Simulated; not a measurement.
# C6H14S: one molecule under many settings, part 2 of 2

Gaussian basis; the settings change from run to run.

### 8 wB97X-V/6-31G*

This run has unrestricted orbitals, a grid of angular degree 11, relativity set to scalar.

The input, in.yaml:

```yaml
crystal:
  periodic: [false, false, false]
  atoms:
    - {symbol: C, position_ang: [1.763726, -1.446707, -1.131645]}
    - {symbol: C, position_ang: [0.780258, -2.097327, -0.171489]}
    - {symbol: C, position_ang: [0.005264, -1.105110, 0.685537]}
    - {symbol: C, position_ang: [-0.949040, -0.221258, -0.099397]}
    - {symbol: C, position_ang: [-1.704327, 0.780599, 0.759058]}
    - {symbol: S, position_ang: [-0.687857, 2.025058, 1.585010]}
    - {symbol: C, position_ang: [-0.104902, 2.962492, 0.167987]}
    - {symbol: H, position_ang: [1.259126, -0.826001, -1.875886]}
    - {symbol: H, position_ang: [2.470278, -0.808448, -0.592831]}
    - {symbol: H, position_ang: [2.342325, -2.197598, -1.674555]}
    - {symbol: H, position_ang: [0.076359, -2.722266, -0.734248]}
    - {symbol: H, position_ang: [1.326262, -2.778450, 0.489262]}
    - {symbol: H, position_ang: [0.707253, -0.470579, 1.237468]}
    - {symbol: H, position_ang: [-0.568534, -1.653230, 1.442277]}
    - {symbol: H, position_ang: [-1.687102, -0.849724, -0.614115]}
    - {symbol: H, position_ang: [-0.411664, 0.313604, -0.888367]}
    - {symbol: H, position_ang: [-2.223091, 0.268022, 1.574803]}
    - {symbol: H, position_ang: [-2.466897, 1.299046, 0.170442]}
    - {symbol: H, position_ang: [-0.942031, 3.337726, -0.424888]}
    - {symbol: H, position_ang: [0.562503, 2.376786, -0.466059]}
    - {symbol: H, position_ang: [0.452092, 3.813367, 0.561615]}
basis:
  gaussian: {orbitals: "6-31G*", final_grid: {core_spheres: 5, valence_spheres: 4, degree: 11}}
magnetization: {spin_polarized: true, initial_magnetization: 0}
hamiltonian: {xc: {name: wB97X-V}, pseudopotentials: {relativity: scalar}}
output: {forces: true}
```

Started as:

```console
$ dft run in.yaml --threads 2 --pin off --events-out ev --progress --plain --max-ram 32768MiB --backend cpu
```

Log (excerpt; [...] marks lines left out):

```text
Functional definition: wB97X-V
  name "wB97X-V"
  cite "Mardirossian & Head-Gordon, Phys. Chem. Chem. Phys. 16, 9904 (2014) doi:10.1039/C3CP54374A"
  cite "Becke, J. Chem. Phys. 107, 8554 (1997) doi:10.1063/1.475007"
  cite "Vydrov & Van Voorhis, J. Chem. Phys. 133, 244103 (2010) doi:10.1063/1.3521275"
[...]
      + integral(e_c_pw_opposite_spin*poly(b97_u_opposite, cos0, cos1)) + vv10(b, c)
1484 factors; integrals over basis functions are off by at most 4.8e-4 eV
407 factors; integrals over basis functions are off by at most 3.8e-6 eV
[...]
mean field -17311.06233022 eV, -636.1698067760 hartree, gradient 5.1e-5 eV, S^2 0.000000; 0 other end points of the search recorded, 0 dependent functions left out
[...]
reference -17311.06232707 eV, -636.1698066602 hartree; 33, 33 occupied and 104, 104 virtual orbitals, 1484 factors
Total energy: -17311.06232707 eV, -636.1698066602 hartree
[...]
Atom 11 at     1.326262    -2.778450     0.489262 Å, force     0.087912    -0.084242     0.066437 eV/Å
Atom 12 at     0.707253    -0.470579     1.237468 Å, force     0.140272     0.028583     0.041504 eV/Å
Atom 13 at    -0.568534    -1.653230     1.442277 Å, force    -0.063150    -0.080436     0.115594 eV/Å
Atom 14 at    -1.687102    -0.849724    -0.614115 Å, force    -0.114104    -0.041140    -0.037228 eV/Å
Atom 15 at    -0.411664     0.313604    -0.888367 Å, force     0.046589     0.082869    -0.147310 eV/Å
Atom 16 at    -2.223091     0.268022     1.574803 Å, force    -0.070279    -0.073847     0.046472 eV/Å
Atom 17 at    -2.466897     1.299046     0.170442 Å, force    -0.089501     0.003835    -0.102729 eV/Å
Atom 18 at    -0.942031     3.337726    -0.424888 Å, force    -0.064243     0.089319    -0.123736 eV/Å
Atom 19 at     0.562503     2.376786    -0.466059 Å, force     0.112156    -0.053013    -0.053961 eV/Å
Atom 20 at     0.452092     3.813367     0.561615 Å, force     0.099568     0.147068    -0.008851 eV/Å
Dipole moment:    -0.045530    -0.082024    -0.343086 e Å
```

It took 14 s on 2 threads of AMD EPYC 7R13, shared host.

Largest force 0.327 eV/Å, dipole 1.71 D, ⟨S²⟩ 0.000.

### 9 RPA/aug-pcseg-2

Set apart from the defaults: correlated electrons set to outside_noble_gas.

Changes to in.yaml since step 8:

```diff
@@ -25,5 +25,4 @@
 basis:
-  gaussian: {orbitals: "6-31G*", final_grid: {core_spheres: 5, valence_spheres: 4, degree: 11}}
-magnetization: {spin_polarized: true, initial_magnetization: 0}
-hamiltonian: {xc: {name: wB97X-V}, pseudopotentials: {relativity: scalar}}
-output: {forces: true}
+  gaussian: {orbitals: aug-pcseg-2}
+hamiltonian: {xc: {name: r2SCAN}}
+correlation: {method: rpa, electrons: outside_noble_gas}
```

Started as:

```console
$ dft run in.yaml --threads 2 --pin off --events-out ev --progress --plain --max-ram 32768MiB --backend cuda --devices 0, --max-vram 18GiB
```

Log (excerpt; [...] marks lines left out):

```text
Functional definition: r2SCAN
  name "r2SCAN"
  cite "Furness, Kaplan, Ning, Perdew & Sun, J. Phys. Chem. Lett. 11, 8208 (2020) doi:10.1021/acs.jpclett.0c02405"
  cite "Furness, Kaplan, Ning, Perdew & Sun, J. Phys. Chem. Lett. 11, 9248 (2020) doi:10.1021/acs.jpclett.0c03077"
  parent r2scan
[...]
3791 factors; integrals over basis functions are off by at most 8.5e-4 eV
[...]
mean field -17284.36244981 eV, -635.1886042688 hartree, gradient 5.9e-6 eV, S^2 0.000000; 0 other end points of the search recorded, 0 dependent functions left out
11 core orbitals not correlated: weight in the atoms' cores, before any rotation towards them, 1.000 or more for the frozen orbitals, at most 0.000 for the correlated occupied ones
reference -17223.05126602 eV, -632.9354598227 hartree; 22, 22 occupied and 615, 615 virtual orbitals, 3791 factors
Total energy: -17277.90055077 eV, -634.9511338593 hartree
```

Wall time 18 s (1 × H100 (card shared with other runs) with 2 threads of AMD EPYC 7R13, shared host); peak host memory 6.3 GiB.

### 10 RPBE/x2c-TZVPPall

Options: D3(BJ) with three-body dispersion.

Changes to in.yaml since step 9:

```diff
@@ -25,4 +25,4 @@
 basis:
-  gaussian: {orbitals: aug-pcseg-2}
-hamiltonian: {xc: {name: r2SCAN}}
-correlation: {method: rpa, electrons: outside_noble_gas}
+  gaussian: {orbitals: x2c-TZVPPall}
+hamiltonian: {xc: {name: RPBE}, dispersion: d3bjatm}
+output: {forces: true}
```

The command is unchanged.

Log (excerpt; [...] marks lines left out):

```text
Functional definition: RPBE
  name "RPBE"
  cite "Hammer, Hansen & Nørskov, Phys. Rev. B 59, 7413 (1999) doi:10.1103/PhysRevB.59.7413"
  cite "Perdew, Burke & Ernzerhof, Phys. Rev. Lett. 77, 3865 (1996) doi:10.1103/PhysRevLett.77.3865"
[...]
2198 factors; their error is unknown
[...]
mean field -17320.69880950 eV, -636.5239408580 hartree, gradient 6.0e-6 eV, S^2 0.000000; 0 other end points of the search recorded, 0 dependent functions left out
[...]
reference -17320.69886757 eV, -636.5239429919 hartree; 33, 33 occupied and 391, 391 virtual orbitals, 2198 factors
Total energy: -17322.98640542 eV, -636.6080084571 hartree
Relativity: scalar
Atom 0 at     1.763726    -1.446707    -1.131645 Å, force     0.076149     0.060258    -0.088332 eV/Å
Atom 1 at     0.780258    -2.097327    -0.171489 Å, force    -0.030996    -0.128284     0.012309 eV/Å
[...]
Atom 11 at     1.326262    -2.778450     0.489262 Å, force     0.112849    -0.131318     0.129534 eV/Å
Atom 12 at     0.707253    -0.470579     1.237468 Å, force     0.106154     0.129788     0.078191 eV/Å
Atom 13 at    -0.568534    -1.653230     1.442277 Å, force    -0.117393    -0.092363     0.137457 eV/Å
Atom 14 at    -1.687102    -0.849724    -0.614115 Å, force    -0.131979    -0.127553    -0.089613 eV/Å
Atom 15 at    -0.411664     0.313604    -0.888367 Å, force     0.089941     0.091588    -0.101600 eV/Å
Atom 16 at    -2.223091     0.268022     1.574803 Å, force    -0.072015    -0.090360     0.157175 eV/Å
Atom 17 at    -2.466897     1.299046     0.170442 Å, force    -0.131031     0.115252    -0.114668 eV/Å
Atom 18 at    -0.942031     3.337726    -0.424888 Å, force    -0.174476     0.057316    -0.112917 eV/Å
Atom 19 at     0.562503     2.376786    -0.466059 Å, force     0.116608    -0.124804    -0.116167 eV/Å
Atom 20 at     0.452092     3.813367     0.561615 Å, force     0.106179     0.159951     0.095653 eV/Å
Dipole moment:    -0.045032    -0.069639    -0.284764 e Å
```

Run time: 8 s. Hardware: 1 × H100 (card shared with other runs) with 2 threads of AMD EPYC 7R13, shared host.

Largest force 0.439 eV/Å, dipole 1.42 D.

### 11 All runs side by side

| level | charge | multiplicity | geometry | functions | energy (eV) | time |
| --- | --- | --- | --- | --- | --- | --- |
| SVWN5/def2-TZVP | 0 | 1 | shaken | 307 | -17186.502 | 4.6 s |
| SVWN5/cc-pVTZ | 0 | 1 | shaken | 410 | -17189.952 | 5.5 s |
| RPA/STO-3G | 0 | 1 | relaxed | 53 | -17046.214 | 4.9 s |
| B2GP-PLYP/def2-TZVP | -1 | 2 | relaxed | 307 | -17273.894 | 25 s |
| revPBE/pcseg-2 | 0 | 3 | shaken | 410 | -17281.202 | 14 s |
| RPBE/def2-TZVP | 1 | 2 | relaxed | 307 | -17280.246 | 14 s |
| wB97X-V/6-31G* | 0 | 1 | relaxed | 137 | -17311.062 | 14 s |
| RPA/aug-pcseg-2 | 0 | 1 | relaxed | 648 | -17277.901 | 18 s |
| RPBE/x2c-TZVPPall | 0 | 1 | relaxed | 424 | -17322.986 | 8 s |

### 12 Results

What follows sums up all 2 parts.

```
                                         quantity                      value
                                             runs                          9
                                         quickest     SVWN5/def2-TZVP, 4.6 s
                                          slowest  B2GP-PLYP/def2-TZVP, 25 s
spread of total energies, same state and geometry                   276.8 eV
                  dipole, same state and geometry             1.42 to 1.71 D
```

B2GP-PLYP/def2-TZVP took 5 times as long as SVWN5/def2-TZVP. The jobs differ in tasks and options as well as level. The totals spread over 277 eV; they can't be compared across methods or bases. Some of these runs are scalar-relativistic and others not, which shifts the totals of all-electron atoms past neon by several eV an atom and more; core potentials, where a basis has them, take the core out of the total altogether. At the PBE0-D4/def2-TZVP geometry and in the same state, the sound runs without point charges leave forces up to 0.44 eV/Å (RPBE/x2c-TZVPPall), against 4.4 eV/Å where the atoms were moved.
